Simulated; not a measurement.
# CuPt: further runs on the relaxed cell, part 4 of 4

Aim: for CuPt, compute bands, density of states and charges and relax it again with other functionals.

DFT PBE, scalar-relativistic, plane waves, PAW. The steps go on from the part before. Steps at another level of theory say so in their titles or inputs.

**5. The cell under PBE+D3(BJ)**

Input file input.yaml:

```yaml
crystal:
  lattice:
    - [1.370087688, 0.7910204955, 4.3101251698]
    - [-1.370087688, 0.7910204955, 4.3101251698]
    - [0.0, -1.582040991, 4.3101251698]
  atoms:
    - { symbol: Cu, position: [0.0, 0.0, 0.0] }
    - { symbol: Pt, position: [0.5, 0.5, 0.5] }
basis:
  ecutwfc: 420
kpoints:
  mp_grid: { grid: [18, 18, 18] }
hamiltonian:
  xc: pbe
  dispersion: d3bj
scf:
  occupations: { method: gaussian, width: 0.1 }
output:
  forces: true
  stress: true
  eigenvalues: true
relax:
  adjacent_minimum: "off"
  f_tol: 0.005
  max_steps: 50
  cell: { stress_tol: 0.05 }
```

Command:

```console
> dft run input.yaml --threads 1 --pin off --max-ram 2560MiB --backend cpu --events-out ev --progress --plain --runs-dir out
```

Output:

```text
Warning: RAYON_NUM_THREADS=1 ignored (pool sized by the plan → 1); use --threads N
basis.fft_grid_basis auto: the FFT boxes are laid along the combinations [[1, 0, -1], [0, 1, -1], [0, 0, 1]] of the cell's own vectors, 2.740, 2.740 and 4.591 Å long. The dense box has 20×20×32 points. Along the cell's own vectors, as sized, it would have 32×32×32, 2.56 times as many. Of the 12 symmetry operations that the crystal satisfies within crystal.symmetry.tolerance (time reversal apart; of a slab, those that keep its plane) the dense box along the cell's own vectors carries 12, and the one as laid loses 8 of those. basis.fft_grid_basis: typed keeps the cell's own vectors: state it where this run's energies or levels are differenced outside the engine with another run's, or held beside a run that keeps those vectors.
Engine: dft, aarch64-unknown-linux-gnu
Pseudopotentials: kind: paw
Pseudopotential: Cu, paw, valence charge 19, recommended cutoff 420 eV (normal), Cu.paw
Pseudopotential: Pt, paw, valence charge 18, recommended cutoff 420 eV (normal), Pt.paw
Functional definition: PBE
  parameter kappa = 0.804
  parameter beta = 0.06672455060314922
  exchange = pbe_x(kappa = kappa, mu = beta*pi^2/3)
  correlation = pbe_c(beta = beta)
Crystal: 2 atoms, lattice volume = 28.027 Å³
Basis set: ecut = 420 eV, 549 PW (Γ), FFT grids on a1−a3, a2−a3, a3, exchange–correlation on 40×40×64 points (8 copies of the dense FFT grid, shifted against one another)
Bands: 23, of which v1, the nominal top of the filled ones, is band 19 counted from 1 (18 counted from 0)
Symmetry: 12 space group operations
Space group: R-3m (ITA 166), of the structure as read, at distance tolerance 3.0e-5 Å
k-points: 580 of 5832
Non-local potential: Cu, projectors of the file, l = 0: 3, l = 1: 2, l = 2: 3, l = 3: 1
Non-local potential: Pt, projectors of the file, l = 0: 3, l = 1: 2, l = 2: 2, l = 3: 1
PAW form: soft (Blöchl's): semilocal exchange-correlation on the pseudo side does not see the compensation charge
PAW one-centre angular grid: Cu, 590 points (default); XC on 64 Gauss nodes
PAW one-centre angular grid: Pt, 590 points (default); XC on 64 Gauss nodes
Initial density: superposition of atomic densities (neutral atoms: chi_scale 0, normalization atom), corrected by the library's trained network
Initial wavefunctions: pseudopotential atomic-orbital guess
Functional: x = pbe(κ = 0.804, μ = 0.2195149727645171), c = pbe(β = 0.06672455060314922)
SCF iter   1: F=—  HF=-19149.806710 eV  |F-HF|=—  |Δ(HF+E_count)|=         —  Δρ=7.89e-3  dr2=2.10e-2  ethr=1.77e-3  ⟨swp⟩=5.0  Hψ=50446  notcnv=0
preconditioner: auto → Kerker (q_TF=auto, 2.858 Å⁻¹)  [metal: Δε(μ)=0.002 eV  Ē_g=10.473 eV  σ=0.100 eV  W_gap=0.01  n_scr=14 (ndim 8)  ℏωp=32.1 eV  f_vac=0.000  D(μ)=1.50/eV (n_scr^D=16)]
SCF iter   2: F=—  HF=-19149.805871 eV  |F-HF|=—  |Δ(HF+E_count)|=   8.39e-4  Δρ=3.40e-3  dr2=6.06e-3  ethr=5.67e-5  ⟨swp⟩=1.6  Hψ=19419  notcnv=0
SCF iter   3: F=—  HF=-19149.804973 eV  |F-HF|=—  |Δ(HF+E_count)|=   8.98e-4  Δρ=1.81e-3  dr2=1.46e-3  ethr=1.64e-5  ⟨swp⟩=1.9  Hψ=19586  notcnv=0
SCF iter   4: F=—  HF=-19149.804756 eV  |F-HF|=—  |Δ(HF+E_count)|=   2.16e-4  Δρ=6.52e-4  dr2=1.75e-4  ethr=3.96e-6  ⟨swp⟩=1.3  Hψ=13441  notcnv=0
SCF iter   5: F=—  HF=-19149.804704 eV  |F-HF|=—  |Δ(HF+E_count)|=   5.23e-5  Δρ=1.31e-4  dr2=4.92e-6  ethr=4.73e-7  ⟨swp⟩=2.0  Hψ=18383  notcnv=0
SCF iter   6: F=—  HF=-19149.804708 eV  |F-HF|=—  |Δ(HF+E_count)|=   4.45e-6  Δρ=2.77e-5  dr2=2.61e-7  ethr=1.33e-8  ⟨swp⟩=2.0  Hψ=19518  notcnv=0
SCF iter   7: F=-19149.804708 eV  HF=-19149.804708 eV  |F-HF|=9.38e-8  |Δ(HF+E_count)|=   9.16e-8  Δρ=1.80e-5  dr2=6.89e-8  ethr=2.70e-10  ⟨swp⟩=5.8  Hψ=57686  notcnv=0
SCF 1 converged in 7 iterations: F = -19149.804708 eV  dr2 = 6.89e-8
relax step   1: F+E_penalty+E_count = -19149.80470809 eV  Δ(F+E_penalty+E_count) = +0.000e0 eV  max|allowed force component| = 1.336e-28 eV/Å  Δτ_max = 0.0000 Å  P = -7.747 GPa  Ω = 28.027 Å³  (7 SCF iters, dr2 threshold 1.00e-7 eV, accepted)
Crystal: 2 atoms, lattice volume = 26.453 Å³
Basis set: ecut = 420 eV, 525 PW (Γ), FFT grids on a1−a3, a2−a3, a3, exchange–correlation on 40×40×64 points (8 copies of the dense FFT grid, shifted against one another)
Initial density: handed on by an earlier stage of this run
Initial wavefunctions: those handed on with the density
iter 1 solved again at ethr=6.52e-5 eV; its pass at ethr=3.10e-3 eV (dr2=2.41e-2 eV) is discarded
SCF iter   1: F=—  HF=-19149.830677 eV  |F-HF|=—  |Δ(HF+E_count)|=         —  Δρ=9.05e-3  dr2=2.41e-2  ethr=6.52e-5  ⟨swp⟩=1.4  Hψ=65773  notcnv=0
preconditioner: auto → Kerker (q_TF=auto, 2.885 Å⁻¹)  [metal: Δε(μ)=0.002 eV  Ē_g=10.959 eV  σ=0.100 eV  W_gap=0.01  n_scr=14 (ndim 8)  ℏωp=33.1 eV  f_vac=0.000  D(μ)=1.45/eV (n_scr^D=16)]
SCF iter   2: F=—  HF=-19149.826475 eV  |F-HF|=—  |Δ(HF+E_count)|=   4.20e-3  Δρ=4.13e-3  dr2=8.38e-3  ethr=6.52e-5  ⟨swp⟩=1.0  Hψ=13340  notcnv=0
SCF iter   3: F=—  HF=-19149.824967 eV  |F-HF|=—  |Δ(HF+E_count)|=   1.51e-3  Δρ=1.97e-3  dr2=1.10e-3  ethr=2.26e-5  ⟨swp⟩=1.0  Hψ=13340  notcnv=0
SCF iter   4: F=—  HF=-19149.824688 eV  |F-HF|=—  |Δ(HF+E_count)|=   2.79e-4  Δρ=8.59e-4  dr2=3.15e-4  ethr=2.97e-6  ⟨swp⟩=2.0  Hψ=17384  notcnv=0
SCF iter   5: F=—  HF=-19149.824617 eV  |F-HF|=—  |Δ(HF+E_count)|=   7.09e-5  Δρ=2.57e-4  dr2=2.69e-5  ethr=8.51e-7  ⟨swp⟩=1.1  Hψ=14084  notcnv=0
SCF iter   6: F=—  HF=-19149.824625 eV  |F-HF|=—  |Δ(HF+E_count)|=   8.33e-6  Δρ=6.74e-5  dr2=1.24e-6  ethr=7.28e-8  ⟨swp⟩=2.4  Hψ=19077  notcnv=0
SCF iter   7: F=—  HF=-19149.824625 eV  |F-HF|=—  |Δ(HF+E_count)|=   2.83e-7  Δρ=1.67e-5  dr2=6.20e-8  ethr=5.41e-10  ⟨swp⟩=5.2  Hψ=57709  notcnv=0
SCF iter   8: F=-19149.824625 eV  HF=-19149.824625 eV  |F-HF|=5.60e-9  |Δ(HF+E_count)|=   1.70e-8  Δρ=4.92e-6  dr2=5.70e-9  ethr=1.68e-10  ⟨swp⟩=4.0  Hψ=42115  notcnv=0
SCF 2 converged in 8 iterations: F = -19149.824625 eV  dr2 = 5.70e-9
relax step   2: F+E_penalty+E_count = -19149.82462486 eV  Δ(F+E_penalty+E_count) = -1.992e-2 eV  max|allowed force component| = 3.366e-29 eV/Å  Δτ_max = 0.0000 Å  P = +4.526 GPa  Ω = 26.453 Å³  energy of the carried Pulay correction = +9.597e-4 eV  (8 SCF iters, dr2 threshold 2.00e-7 eV, accepted)
Crystal: 2 atoms, lattice volume = 27.012 Å³
Basis set: ecut = 420 eV, 537 PW (Γ), FFT grids on a1−a3, a2−a3, a3, exchange–correlation on 40×40×64 points (8 copies of the dense FFT grid, shifted against one another)
iter 1 solved again at ethr=8.89e-6 eV; its pass at ethr=3.10e-3 eV (dr2=3.29e-3 eV) is discarded
SCF iter   1: F=—  HF=-19149.832914 eV  |F-HF|=—  |Δ(HF+E_count)|=         —  Δρ=3.35e-3  dr2=3.50e-3  ethr=8.89e-6  ⟨swp⟩=1.5  Hψ=65707  notcnv=0
preconditioner: auto → Kerker (q_TF=auto, 2.875 Å⁻¹)  [metal: Δε(μ)=0.009 eV  Ē_g=10.817 eV  σ=0.100 eV  W_gap=0.05  n_scr=14 (ndim 8)  ℏωp=32.7 eV  f_vac=0.000  D(μ)=1.40/eV (n_scr^D=16)]
SCF iter   2: F=—  HF=-19149.832332 eV  |F-HF|=—  |Δ(HF+E_count)|=   5.83e-4  Δρ=1.60e-3  dr2=1.28e-3  ethr=8.89e-6  ⟨swp⟩=1.0  Hψ=13340  notcnv=0
SCF iter   3: F=—  HF=-19149.832105 eV  |F-HF|=—  |Δ(HF+E_count)|=   2.26e-4  Δρ=7.35e-4  dr2=1.58e-4  ethr=3.45e-6  ⟨swp⟩=1.0  Hψ=13386  notcnv=0
SCF iter   4: F=—  HF=-19149.832064 eV  |F-HF|=—  |Δ(HF+E_count)|=   4.10e-5  Δρ=3.35e-4  dr2=4.93e-5  ethr=4.28e-7  ⟨swp⟩=2.1  Hψ=17900  notcnv=0
SCF iter   5: F=—  HF=-19149.832054 eV  |F-HF|=—  |Δ(HF+E_count)|=   1.08e-5  Δρ=9.38e-5  dr2=3.54e-6  ethr=1.33e-7  ⟨swp⟩=1.1  Hψ=13525  notcnv=0
SCF iter   6: F=-19149.832053 eV  HF=-19149.832053 eV  |F-HF|=1.08e-7  |Δ(HF+E_count)|=   7.25e-8  Δρ=2.54e-5  dr2=1.67e-7  ethr=5.41e-10  ⟨swp⟩=3.3  Hψ=54073  notcnv=0
SCF 3 converged in 6 iterations: F = -19149.832053 eV  dr2 = 1.67e-7
relax step   3: F+E_penalty+E_count = -19149.83205337 eV  Δ(F+E_penalty+E_count) = -7.429e-3 eV  max|allowed force component| = 5.049e-29 eV/Å  Δτ_max = 0.0000 Å  P = -0.397 GPa  Ω = 27.012 Å³  energy of the carried Pulay correction = +6.113e-4 eV  (6 SCF iters, dr2 threshold 2.00e-7 eV, accepted)
Crystal: 2 atoms, lattice volume = 26.969 Å³
iter 1 solved again at ethr=4.71e-8 eV; its pass at ethr=3.10e-3 eV (dr2=1.74e-5 eV) is discarded
SCF iter   1: F=—  HF=-19149.832196 eV  |F-HF|=—  |Δ(HF+E_count)|=         —  Δρ=3.11e-4  dr2=1.67e-5  ethr=4.71e-8  ⟨swp⟩=3.0  Hψ=63559  notcnv=0
preconditioner: auto → Kerker (q_TF=auto, 2.876 Å⁻¹)  [metal: Δε(μ)=0.001 eV  Ē_g=10.817 eV  σ=0.100 eV  W_gap=0.01  n_scr=14 (ndim 8)  ℏωp=32.8 eV  f_vac=0.000  D(μ)=1.43/eV (n_scr^D=16)]
SCF iter   2: F=—  HF=-19149.832192 eV  |F-HF|=—  |Δ(HF+E_count)|=   3.42e-6  Δρ=1.10e-4  dr2=3.04e-6  ethr=4.52e-8  ⟨swp⟩=2.0  Hψ=16595  notcnv=0
SCF iter   3: F=—  HF=-19149.832191 eV  |F-HF|=—  |Δ(HF+E_count)|=   6.31e-7  Δρ=6.19e-5  dr2=8.25e-7  ethr=8.23e-9  ⟨swp⟩=2.5  Hψ=21390  notcnv=0
iter 4 did not close the SCF: its close was put off for the readings that it lacked (scf_convergence_deferred on its scf_iter line)
SCF iter   4: F=-19149.832191 eV  HF=-19149.832191 eV  |F-HF|=4.71e-8  |Δ(HF+E_count)|=   1.08e-7  Δρ=1.78e-5  dr2=8.56e-8  ethr=2.23e-9  ⟨swp⟩=2.1  Hψ=17403  notcnv=0
iter 5 did not close the SCF: its close was put off for the readings that it lacked (scf_convergence_deferred on its scf_iter line)
SCF iter   5: F=-19149.832191 eV  HF=-19149.832191 eV  |F-HF|=1.10e-8  |Δ(HF+E_count)|=   5.22e-9  Δρ=4.46e-6  dr2=9.35e-9  ethr=2.31e-10  ⟨swp⟩=1.1  Hψ=13815  notcnv=0
SCF iter   6: F=-19149.832191 eV  HF=-19149.832191 eV  |F-HF|=1.18e-9  |Δ(HF+E_count)|=   1.30e-9  Δρ=1.41e-6  dr2=1.06e-9  ethr=2.53e-11  ⟨swp⟩=2.0  Hψ=37269  notcnv=0
SCF 4 converged in 6 iterations: F = -19149.832191 eV  dr2 = 1.06e-9
relax step   4: F+E_penalty+E_count = -19149.83219134 eV  Δ(F+E_penalty+E_count) = -1.380e-4 eV  max|allowed force component| = 1.346e-28 eV/Å  Δτ_max = 0.0000 Å  P = -0.055 GPa  Ω = 26.969 Å³  energy of the carried Pulay correction = +6.376e-4 eV  (6 SCF iters, dr2 threshold 2.00e-7 eV, accepted)
Crystal: 2 atoms, lattice volume = 26.960 Å³
iter 1 solved again at ethr=2.11e-8 eV; its pass at ethr=3.10e-3 eV (dr2=7.80e-6 eV) is discarded
SCF iter   1: F=—  HF=-19149.832215 eV  |F-HF|=—  |Δ(HF+E_count)|=         —  Δρ=1.69e-4  dr2=3.73e-6  ethr=2.11e-8  ⟨swp⟩=3.0  Hψ=64154  notcnv=0
preconditioner: auto → Kerker (q_TF=auto, 2.876 Å⁻¹)  [metal: Δε(μ)=0.007 eV  Ē_g=10.820 eV  σ=0.100 eV  W_gap=0.04  n_scr=14 (ndim 8)  ℏωp=32.8 eV  f_vac=0.000  D(μ)=1.42/eV (n_scr^D=16)]
SCF iter   2: F=—  HF=-19149.832214 eV  |F-HF|=—  |Δ(HF+E_count)|=   8.03e-7  Δρ=6.61e-5  dr2=5.06e-7  ethr=1.01e-8  ⟨swp⟩=1.9  Hψ=16917  notcnv=0
SCF iter   3: F=—  HF=-19149.832214 eV  |F-HF|=—  |Δ(HF+E_count)|=   1.10e-7  Δρ=3.16e-5  dr2=2.00e-7  ethr=1.37e-9  ⟨swp⟩=2.6  Hψ=22104  notcnv=0
iter 4 did not close the SCF: its close was put off for the readings that it lacked (scf_convergence_deferred on its scf_iter line)
SCF iter   4: F=-19149.832214 eV  HF=-19149.832214 eV  |F-HF|=3.95e-9  |Δ(HF+E_count)|=   2.00e-8  Δρ=6.19e-6  dr2=1.07e-8  ethr=5.41e-10  ⟨swp⟩=1.8  Hψ=16647  notcnv=0
iter 5 did not close the SCF: its close was put off for the readings that it lacked (scf_convergence_deferred on its scf_iter line)
SCF iter   5: F=-19149.832214 eV  HF=-19149.832214 eV  |F-HF|=5.53e-10  |Δ(HF+E_count)|=   2.34e-9  Δρ=1.80e-6  dr2=1.09e-9  ethr=2.89e-11  ⟨swp⟩=2.0  Hψ=19038  notcnv=0
SCF iter   6: F=-19149.832214 eV  HF=-19149.832214 eV  |F-HF|=1.13e-10  |Δ(HF+E_count)|=  4.73e-11  Δρ=5.73e-7  dr2=1.81e-10  ethr=2.93e-12  ⟨swp⟩=1.9  Hψ=36578  notcnv=0
SCF 5 converged in 6 iterations: F = -19149.832214 eV  dr2 = 1.81e-10
relax step   5: F+E_penalty+E_count = -19149.83221380 eV  Δ(F+E_penalty+E_count) = -2.246e-5 eV  max|allowed force component| = 5.049e-29 eV/Å  Δτ_max = 0.0000 Å  P = +0.004 GPa  Ω = 26.960 Å³  energy of the carried Pulay correction = +6.424e-4 eV  (6 SCF iters, dr2 threshold 1.18e-7 eV, accepted)
Initial wavefunctions: pseudopotential atomic-orbital guess (no wavefunctions were taken with the density)
iter 1 solved again at ethr=7.08e-9 eV; its pass at ethr=3.10e-3 eV (dr2=2.62e-6 eV) is discarded
SCF iter   1: F=—  HF=-19149.831478 eV  |F-HF|=—  |Δ(HF+E_count)|=         —  Δρ=1.19e-4  dr2=6.32e-7  ethr=7.08e-9  ⟨swp⟩=3.9  Hψ=92656  notcnv=0
preconditioner: auto → Kerker (q_TF=auto, 2.876 Å⁻¹)  [metal: Δε(μ)=0.006 eV  Ē_g=10.821 eV  σ=0.100 eV  W_gap=0.03  n_scr=14 (ndim 8)  ℏωp=32.8 eV  f_vac=0.000  D(μ)=1.42/eV (n_scr^D=16)]
SCF iter   2: F=—  HF=-19149.831477 eV  |F-HF|=—  |Δ(HF+E_count)|=   1.10e-7  Δρ=8.73e-5  dr2=9.73e-7  ethr=1.71e-9  ⟨swp⟩=2.0  Hψ=22916  notcnv=0
SCF iter   3: F=—  HF=-19149.831477 eV  |F-HF|=—  |Δ(HF+E_count)|=   3.34e-9  Δρ=2.74e-5  dr2=1.05e-7  ethr=1.71e-9  ⟨swp⟩=1.0  Hψ=13340  notcnv=0
SCF iter   4: F=—  HF=-19149.831477 eV  |F-HF|=—  |Δ(HF+E_count)|=   2.08e-8  Δρ=3.28e-6  dr2=3.25e-9  ethr=2.83e-10  ⟨swp⟩=2.0  Hψ=18579  notcnv=0
SCF iter   5: F=—  HF=-19149.831477 eV  |F-HF|=—  |Δ(HF+E_count)|=   2.18e-9  Δρ=1.35e-6  dr2=1.16e-10  ethr=8.79e-12  ⟨swp⟩=2.0  Hψ=24054  notcnv=0
SCF iter   6: F=-19149.831477 eV  HF=-19149.831477 eV  |F-HF|=3.64e-12  |Δ(HF+E_count)|=  5.46e-11  Δρ=1.95e-7  dr2=1.42e-11  ethr=1.00e-12  ⟨swp⟩=5.5  Hψ=58317  notcnv=0
SCF 6 converged in 6 iterations: F = -19149.831477 eV  dr2 = 1.42e-11
relax step   6: F+E_penalty+E_count = -19149.83147744 eV  Δ(F+E_penalty+E_count) = +7.364e-4 eV  max|allowed force component| = 8.415e-29 eV/Å  Δτ_max = 0.0000 Å  P = +0.032 GPa  Ω = 26.960 Å³  stress off target by 3.48e-2 GPa  SCF on the basis re-selected at this cell (its energy is not comparable with the rows above)  (6 SCF iters)
basis re-selected at this cell: Δ(F+E_penalty+E_count) = +7.364e-4 eV, ΔP = +0.028 GPa vs the last step (what re-selecting the basis moved, of the pressure what is left beyond the Pulay correction that the steps carried, after the strain that the cell walked since its last selection, with what the two solves' SCF thresholds leave and, on support functions, any second-order correction that the steps lacked; it is no measure of the basis error at this ecutwfc). This SCF's stress stands 3.48e-2 GPa from its target on what of the cell is left free (relax.cell.stress_tol is 5.00e-2 GPa) and its largest allowed force component is 8.41e-29 eV/Å (relax.f_tol is 5.00e-3 eV/Å): within both
SCF converged after 6 iterations
Free energy (F): -19149.831477 eV
Harris-Foulkes:  -19149.831477 eV  (|F-HF|=3.64e-12)
Internal energy: -19149.824376 eV  (E = F + TS)
E sigma→0 (E₀):  -19149.827927 eV
Entropy (-TS):   -0.007102 eV (-3.551 meV/atom)
Fermi energy:    20.293404 eV
--- Per-component energies (eV) ---
  E_band       = -468.571831
  E_kinetic    = 939.242087
  E_local      = -5618.798120  (includes V_loc(G=0)·N_el)
  E_nonlocal   = 592.529235
  E_hartree    = 2391.503960
  E_xc         = -351.882786
  E_vxc        = -419.151080  (∫ρ·V_xc dr)
  E_paw        = -11119.588301  (= ΣΔE_a)
  E_vpaw       = -745.402344  (= ΣTr[D̂ρ^β])
  E_aug_tail   = 0.000464  (compensation charges beyond the density's cutoff)
  E_ewald      = -5981.481790
  E_disp       = -1.349124  (pairwise vdW)
  E_smearing   = -0.007102  (= −TS)
  E_closure    = -0.000000  (closes the sum)
  Σ components = -19149.831477   (vs F -19149.831477, Δ=0.00e0)
--- Forces (eV/Å), atoms counted from 1 ---
  atom   1  Cu     0.00000000     0.00000000    -0.00000000
  atom   2  Pt     0.00000000    -0.00000000     0.00000000
  max |Σ_I F_I| component: 3.37e-29 eV/Å
--- Stress (GPa, compression-positive) ---
        0.034802       0.000000       0.000000
        0.000000       0.034802      -0.000000
        0.000000      -0.000000       0.026076
  P = ⅓ Tr σ = 0.0319 GPa (0.319 kbar)
--- Band table (eV; the first three rows and the last of 580) ---
  k-point 0: bands = ["-91.8434", "-78.1186", "-49.2573", "-49.1891", "-49.1891", "-32.2140", "-32.1910", "-32.1910", "10.4924", "13.9574", "16.5422", "16.5422", "17.4842", "17.4842", "17.6440", "18.5291", "18.5291", "19.9354", "19.9354", "20.0952", "26.1644", "35.6635", "38.8257"]
  k-point 1: bands = ["-91.8433", "-78.1177", "-49.2571", "-49.1903", "-49.1894", "-32.2122", "-32.2055", "-32.1946", "10.6073", "14.0385", "16.4789", "16.6229", "17.4298", "17.5057", "17.6637", "18.4932", "18.5405", "19.1468", "19.9026", "20.9790", "26.1916", "35.8288", "38.2483"]
  k-point 2: bands = ["-91.8430", "-78.1149", "-49.2567", "-49.1939", "-49.1903", "-32.2471", "-32.2069", "-32.2047", "10.9436", "14.2709", "16.3098", "16.8542", "17.2461", "17.5700", "17.7200", "18.3373", "18.5082", "18.5793", "19.8081", "21.9702", "26.2956", "35.8855", "36.9649"]
  k-point 579: bands = ["-91.8434", "-78.1186", "-49.2568", "-49.1890", "-49.1890", "-32.2168", "-32.1911", "-32.1911", "11.8053", "13.7989", "16.3966", "16.7867", "16.7867", "17.4964", "17.8674", "17.8674", "18.3847", "18.3847", "19.2285", "19.2285", "32.7078", "36.0209", "36.1088"]
--- Relaxed structure (5 steps of the walk, 5 accepted, 1 SCFs on fresh bases) ---
  F+E_penalty+E_count = -19149.83147744 eV   max|allowed force component| = 8.415e-29 eV/Å   (the final SCF, on the basis selected at the relaxed cell)
  cell:  # Å, volume = 26.9601 Å³
    - [1.3537591140868392, 0.7815931889359466, 4.246667952078495]
    - [-1.3537591140868392, 0.7815931889359466, 4.246667952078495]
    - [-4.9130334218772605e-33, -1.5631863778718924, 4.246667952078495]
  atoms:
    - { symbol: Cu, position: [-2.8242628358818832e-33, 1.9298527686857874e-33, -5.270949690175499e-34] }
    - { symbol: Pt, position: [0.5, 0.5, 0.5] }
```

Run time: 2.2 min. Hardware: 1 thread of Arm Neoverse V1, shared host; peak memory 0.6 GiB.

Step by step:

```
step  E - E(step 1) (eV/cell)  largest force component (eV/Å)  pressure (GPa)  volume (Å³)
   1                   0.0000                          0.0000           -7.75        28.03
   2                  -0.0199                          0.0000            4.53        26.45
   3                  -0.0273                          0.0000           -0.40        27.01
   4                  -0.0275                          0.0000           -0.05        26.97
   5                  -0.0275                          0.0000            0.00        26.96
   6                  -0.0268                          0.0000            0.03        26.96
```

Step 1 is the start. Step 6 repeats the geometry before it on a plane-wave basis chosen anew for that cell, so its energy need not be comparable with the rows above.

Lengths and angles in the start's conventional setting:

|  | before | after | change |
| --- | --- | --- | --- |
| a (Å) | 2.740 | 2.708 | -1.2 % |
| b (Å) | 2.740 | 2.708 | -1.2 % |
| c (Å) | 12.930 | 12.740 | -1.5 % |
| volume (Å³/atom) | 14.01 | 13.48 | -3.8 % |
| shortest distance (Å) | 2.673 | 2.637 | -1.4 % |
| space group (0.01 Å) | R-3m | R-3m | same |

The run keeps the 12 symmetry operations of the start, so it could not have lowered the symmetry.

**6. One structure, several functionals**

Lengths are those of the vectors of the cell that was run.

```
functional  a (Å)  b (Å)  c (Å)  volume (Å³/atom)  against the listed cell  gap on the mesh (eV)
       PBE  4.591  4.591  4.591             14.01                   +2.7 %                  0.00
    PBEsol  4.519  4.519  4.519             13.40                   -1.8 %                  0.00
       LDA  4.468  4.468  4.468             13.07                   -4.2 %                  0.00
PBE+D3(BJ)  4.525  4.525  4.525             13.48                   -1.2 %                  0.00
```

**7. What came out**

The summary covers parts 1 to 4.

| quantity | value |
| --- | --- |
| gap | none (metal) |
| states at the Fermi level | 0.82 per eV per cell |
| Bader charges | Cu +0.31, Pt -0.31 e |

**Reading.** There is no gap at this level. Of the projected weight within 0.25 eV of the Fermi level, the largest part is Pt 5d (68 %) and Cu 3d (17 %). Bader charges reach 0.3 e, so charge transfer in this metal is small. The volumes rise in the order LDA, PBEsol, PBE+D3(BJ), PBE, over 7.2 %. These runs have no spin-orbit coupling; with Pt it would split and shift bands.
